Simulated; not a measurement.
# GaPNH (triplet): one geometry, many settings

Aim: run GaPNH (triplet) at one geometry under a spread of methods and options, and see what each costs and gives.

Computed with an electronic-structure code, Gaussian basis. Level: the settings change from run to run.

29 further runs of the same task are left out: 7 for a known fault of the program, 10 that didn't finish, 12 set aside as unsound or not needed.

**1. What is computed**

The geometry is a PBE0/def2-TZVP stationary point (not a proven minimum). No spin-orbit coupling is included. The filled d shell of Ga may be among the frozen orbitals whatever the setting's name suggests; the logs give the count.

4 atoms, charge 0, spin multiplicity 3.

Atoms are counted from 1 here; the program's logs count them from 0.

Bond lengths: Ga1–N2 1.821 Å, Ga1–H4 1.580 Å, N2–P3 1.530 Å. Angles: N2–Ga1–H4 120.1°, Ga1–N2–P3 169.0°.

Coordinates:

```
Ga    0.00000   -0.37992    1.05351
N    -0.00005   -0.19070   -0.75714
P     0.00001   -0.32619   -2.28088
H     0.00004    0.89681    1.98451
```

**2. CCSDT on ROHF/STO-3G**

The input, in.yaml:

```yaml
crystal:
  periodic: [false, false, false]
  atoms:
    - {symbol: Ga, position_ang: [0.000001, -0.379916, 1.053510]}
    - {symbol: N, position_ang: [-0.000047, -0.190704, -0.757137]}
    - {symbol: P, position_ang: [0.000010, -0.326191, -2.280879]}
    - {symbol: H, position_ang: [0.000037, 0.896811, 1.984506]}
basis:
  gaussian: {orbitals: STO-3G}
magnetization: {spin_polarized: false, initial_magnetization: 2}
correlation: {method: ccsdt, electrons: valence}
```

Command:

```console
> dft run in.yaml --threads 1 --pin off --events-out ev --progress --plain --max-ram 2393MiB
```

The log of the run, shortened:

```text
Functional definition: HF
  name "HF"
  cite "Fock, Z. Phys. 61, 126 (1930) doi:10.1007/BF01340294"
  parent pbe
[...]
494 factors; integrals over basis functions are off by at most 3.4e-8 eV
[...]
mean field -62372.88118411 eV, -2292.1611056587 hartree, gradient 4.3e-8 eV, S^2 2.000000; 20 other end points of the search recorded, 0 dependent functions left out
[...]
determinant -62372.88118411 eV, -2292.1611056587 hartree, with singles and doubles -62378.35255226 eV, -2292.3621747295 hartree
determinant -62372.78958409 eV, -2292.1577394200 hartree, with singles and doubles -62378.37937044 eV, -2292.3631602795 hartree
determinant -62372.65726060 eV, -2292.1528766217 hartree, with singles and doubles -62378.23230120 eV, -2292.3577555847 hartree
determinant -62371.76779592 eV, -2292.1201893972 hartree, with singles and doubles -62376.06487865 eV, -2292.2781042752 hartree
determinant -62371.45965380 eV, -2292.1088653833 hartree, with singles and doubles -62375.78251984 eV, -2292.2677277802 hartree
determinant -62371.39887453 eV, -2292.1066317863 hartree, with singles and doubles -62376.80965343 eV, -2292.3054742435 hartree
determinant -62371.32735609 eV, -2292.1040035322 hartree, with singles and doubles -62376.72754054 eV, -2292.3024566503 hartree
determinant -62369.48779464 eV, -2292.0364008958 hartree, with singles and doubles -62375.13661118 eV, -2292.2439910747 hartree
determinant -62372.88118411 eV, -2292.1611056587 hartree, with singles and doubles -62378.37842625 eV, -2292.3631255813 hartree
determinant -62372.78958409 eV, -2292.1577394200 hartree, with singles and doubles -62378.38472637 eV, -2292.3633571062 hartree
determinant -62372.65726060 eV, -2292.1528766217 hartree, with singles and doubles -62378.23377746 eV, -2292.3578098363 hartree
[...]
unrestricted determinant -62373.93504649 eV, -2292.1998343870 hartree, S^2 2.8820
15 core orbitals not correlated: weight in the atoms' cores, before any rotation towards them, 0.999 or more for the frozen orbitals, at most 0.001 for the correlated occupied ones
reference -62372.88118411 eV, -2292.1611056587 hartree; 13, 11 occupied and 5, 7 virtual orbitals, 494 factors
second order -4.78305627 eV of doubles, -0.04843754 eV of singles
cycle   1  -4.62029368 eV  change    2.2e-1 eV  update   1.9e-1
[...]
cycle  95  -5.75137408 eV  change    1.1e-6 eV  update   2.0e-6
Total energy: -62378.63255819 eV, -2292.3724647576 hartree
```

It took 26 s on 1 thread of Arm Neoverse V2, shared host.

From the report: correlation -5.7514 eV; T1 0.097; largest double amplitude 0.14.

**3. BCCD(T) on UHF/cc-pVDZ**

Edit in.yaml of step 2 so:

```diff
@@ -8,4 +8,5 @@
 basis:
-  gaussian: {orbitals: STO-3G}
-magnetization: {spin_polarized: false, initial_magnetization: 2}
-correlation: {method: ccsdt, electrons: valence}
+  gaussian: {orbitals: cc-pVDZ}
+magnetization: {spin_polarized: true, initial_magnetization: 2}
+correlation: {method: bccd_t, electrons: outside_noble_gas}
+output: {forces: true}
```

Same command.

The log of the run, shortened:

```text
Functional definition: HF
  name "HF"
  cite "Fock, Z. Phys. 61, 126 (1930) doi:10.1007/BF01340294"
  parent pbe
[...]
694 factors; integrals over basis functions are off by at most 9.5e-4 eV
[...]
mean field -63101.50010479 eV, -2318.9373571182 hartree, gradient 2.0e-6 eV, S^2 2.273671; 14 other end points of the search recorded, 0 dependent functions left out
determinant -63101.50010479 eV, -2318.9373571182 hartree, with singles and doubles -63110.44344423 eV, -2319.2660187803 hartree
determinant -63101.08473762 eV, -2318.9220926562 hartree, with singles and doubles -63109.92974242 eV, -2319.2471405873 hartree
determinant -63099.36948229 eV, -2318.8590581856 hartree, with singles and doubles -63107.21664601 eV, -2319.1474361332 hartree
determinant -63099.15270301 eV, -2318.8510916939 hartree, with singles and doubles -63110.13758347 eV, -2319.2547786049 hartree
[...]
20 core orbitals not correlated: weight in the atoms' cores, before any rotation towards them, 0.920 or more for the frozen orbitals, at most 0.079 for the correlated occupied ones
reference -63101.50010479 eV, -2318.9373571182 hartree; 8, 6 occupied and 36, 38 virtual orbitals, 694 factors
second order -7.88831275 eV of doubles, -0.00000000 eV of singles
cycle   1  -8.87440449 eV  change    7.6e-2 eV  update   3.5e-2
[...]
cycle  20  -8.90584090 eV  change    8.0e-9 eV  update   1.4e-7
perturbative correction -0.45250422 eV, -0.0166292233 hartree
[...]
Total energy: -63110.85844991 eV, -2319.2812699577 hartree
Atom 0 at     0.000001    -0.379916     1.053510 Å, force    -0.000003    -0.317688     0.921047 eV/Å
Atom 1 at    -0.000047    -0.190704    -0.757137 Å, force    -0.000038     0.270476     1.241635 eV/Å
Atom 2 at     0.000010    -0.326191    -2.280879 Å, force     0.000043    -0.157800    -2.251442 eV/Å
Atom 3 at     0.000037     0.896811     1.984506 Å, force    -0.000002     0.205012     0.088760 eV/Å
Dipole moment:     0.000018    -0.069727    -0.077745 e Å
```

Wall time 34 s (1 thread of Arm Neoverse V2, shared host); peak memory 0.3 GiB.

From the report: ⟨S²⟩ of the determinant 2.274 (pure triplet: 2.00); correlation -9.3583 eV; largest double amplitude 0.06.

**4. MRCISD+Q(6,4)/STO-3G**

Edit in.yaml of step 3 so:

```diff
@@ -8,5 +8,4 @@
 basis:
-  gaussian: {orbitals: cc-pVDZ}
-magnetization: {spin_polarized: true, initial_magnetization: 2}
-correlation: {method: bccd_t, electrons: outside_noble_gas}
-output: {forces: true}
+  gaussian: {orbitals: STO-3G}
+magnetization: {spin_polarized: false, initial_magnetization: 2}
+correlation: {method: fic_mrcisd_q, electrons: outside_noble_gas, active_space: {window: {electrons: 6, orbitals: 4}}}
```

Same command.

The log of the run, shortened:

```text
Functional definition: HF
  name "HF"
  cite "Fock, Z. Phys. 61, 126 (1930) doi:10.1007/BF01340294"
  parent pbe
[...]
354 factors; integrals over basis functions are off by at most 4.4e-5 eV
[...]
mean field -62372.88101023 eV, -2292.1610992688 hartree, gradient 1.4e-6 eV, S^2 2.000000; 13 other end points of the search recorded, 0 dependent functions left out
reference -62372.88101023 eV, -2292.1610992688 hartree; 28, 26 occupied and 5, 7 virtual orbitals, 354 factors
state -62372.88161644 eV, -2292.1611215465 hartree
contracted CI cycle   1: correlation 0.00000000 eV, 0.0000000000 hartree, residual 1.42e1 eV
contracted CI cycle   2: correlation -4.05374740 eV, -0.1489724694 hartree, residual 3.56e0 eV
contracted CI cycle   3: correlation -4.47854540 eV, -0.1645835077 hartree, residual 1.39e0 eV
contracted CI cycle   4: correlation -4.55818271 eV, -0.1675101251 hartree, residual 7.53e-1 eV
contracted CI cycle   5: correlation -4.57794377 eV, -0.1682363305 hartree, residual 3.58e-1 eV
contracted CI cycle   6: correlation -4.58123128 eV, -0.1683571443 hartree, residual 1.70e-1 eV
contracted CI cycle   7: correlation -4.58205103 eV, -0.1683872696 hartree, residual 6.82e-2 eV
contracted CI cycle   8: correlation -4.58221945 eV, -0.1683934587 hartree, residual 3.01e-2 eV
contracted CI cycle   9: correlation -4.58224927 eV, -0.1683945548 hartree, residual 1.41e-2 eV
contracted CI cycle  10: correlation -4.58225556 eV, -0.1683947860 hartree, residual 6.74e-3 eV
contracted CI cycle  11: correlation -4.58225666 eV, -0.1683948262 hartree, residual 3.43e-3 eV
contracted CI cycle  12: correlation -4.58225695 eV, -0.1683948368 hartree, residual 1.43e-3 eV
state -62372.88161644 eV, -2292.1611215465 hartree; corrected -62378.22662580 eV, -2292.3575470176 hartree
WARN: 2 active orbitals are nearly empty or full. The corrections depend on them more than the energy does, and are more stable in an active space without them
Total energy: -62378.22662580 eV, -2292.3575470176 hartree
```

Wall time 9.5 s (1 thread of Arm Neoverse V2, shared host).

From the report: 16 determinants; active occupations 2.00, 2.00, 1.00, 1.00. The report marks this result as in doubt.

**5. CCSD on UHF/cc-pVDZ**

The input, in.yaml:

```yaml
crystal:
  periodic: [false, false, false]
  atoms:
    - {symbol: Ga, position_ang: [0.000001, -0.379916, 1.053510]}
    - {symbol: N, position_ang: [-0.000047, -0.190704, -0.757137]}
    - {symbol: P, position_ang: [0.000010, -0.326191, -2.280879]}
    - {symbol: H, position_ang: [0.000037, 0.896811, 1.984506]}
basis:
  gaussian: {orbitals: cc-pVDZ}
magnetization: {spin_polarized: true, initial_magnetization: 2}
correlation: {method: ccsd, electrons: outside_noble_gas}
accuracy: high
```

Launched as before.

The log of the run, shortened:

```text
Functional definition: HF
  name "HF"
  cite "Fock, Z. Phys. 61, 126 (1930) doi:10.1007/BF01340294"
  parent pbe
[...]
1332 factors; integrals over basis functions are off by at most 4.4e-9 eV
[...]
mean field -63101.50039296 eV, -2318.9373677080 hartree, gradient 2.2e-8 eV, S^2 2.273674; 14 other end points of the search recorded, 0 dependent functions left out
determinant -63101.50039296 eV, -2318.9373677080 hartree, with singles and doubles -63110.44374091 eV, -2319.2660296834 hartree
determinant -63101.08502571 eV, -2318.9221032432 hartree, with singles and doubles -63109.93004032 eV, -2319.2471515346 hartree
determinant -63099.36979847 eV, -2318.8590698047 hartree, with singles and doubles -63107.21696073 eV, -2319.1474476990 hartree
determinant -63099.15301757 eV, -2318.8511032536 hartree, with singles and doubles -63110.13786309 eV, -2319.2547888808 hartree
[...]
determinant -63098.37882354 eV, -2318.8226521478 hartree, with singles and doubles -63106.16123894 eV, -2319.1086506385 hartree
determinant -63101.50039296 eV, -2318.9373677080 hartree, with singles and doubles -63110.45071258 eV, -2319.2662858873 hartree
determinant -63101.08502571 eV, -2318.9221032432 hartree, with singles and doubles -63109.93075662 eV, -2319.2471778582 hartree
determinant -63099.15301757 eV, -2318.8511032536 hartree, with singles and doubles -63110.33661235 eV, -2319.2620927813 hartree
20 core orbitals not correlated: weight in the atoms' cores, before any rotation towards them, 0.920 or more for the frozen orbitals, at most 0.079 for the correlated occupied ones
reference -63101.50039296 eV, -2318.9373677080 hartree; 8, 6 occupied and 36, 38 virtual orbitals, 1332 factors
second order -7.88833209 eV of doubles, -0.00000000 eV of singles
cycle   1  -8.95031783 eV  change    1.8e-6 eV  update   3.4e-6
[...]
cycle  19  -8.95031260 eV  change  -1.2e-10 eV  update   1.1e-9
Total energy: -63110.45070555 eV, -2319.2662856292 hartree
```

It took 39 s on 1 thread of Arm Neoverse V2, shared host.

From the report: ⟨S²⟩ of the determinant 2.274 (pure triplet: 2.00); correlation -8.9503 eV; T1 0.057; largest double amplitude 0.09.

**6. The runs in one table**

Where basis and cores are those of an earlier UCCSDT(Q)/cc-pVDZ run (-63110.9423 eV), and the state is the same kind, the miss against it is given. † marks a result that the program doubts.

| level | correlated | functions | energy (eV) | from UCCSDT(Q) (meV) | time |
| --- | --- | --- | --- | --- | --- |
| CCSDT on ROHF/STO-3G | valence | 33 | -62378.6326 |  | 26 s |
| BCCD(T) on UHF/cc-pVDZ | outside noble gas | 64 | -63110.8584 | 83.9 | 34 s |
| MRCISD+Q(6,4)/STO-3G † | outside noble gas | 33 | -62378.2266 |  | 9.5 s |
| CCSD on UHF/cc-pVDZ | outside noble gas | 64 | -63110.4507 | 491.6 | 39 s |

**7. What came out**

```
quantity                          value
    runs                              4
quickest  MRCISD+Q(6,4)/STO-3G †, 9.5 s
 slowest      CCSD on UHF/cc-pVDZ, 39 s
```

**Reading.** Total energies in different bases, with other cores or another treatment of relativity can't be set against each other. CCSD on UHF/cc-pVDZ took 4 times as long as MRCISD+Q(6,4)/STO-3G †; the jobs differ in more than the method. Among the correlated runs with a miss given, it spans +84 to +492 meV.
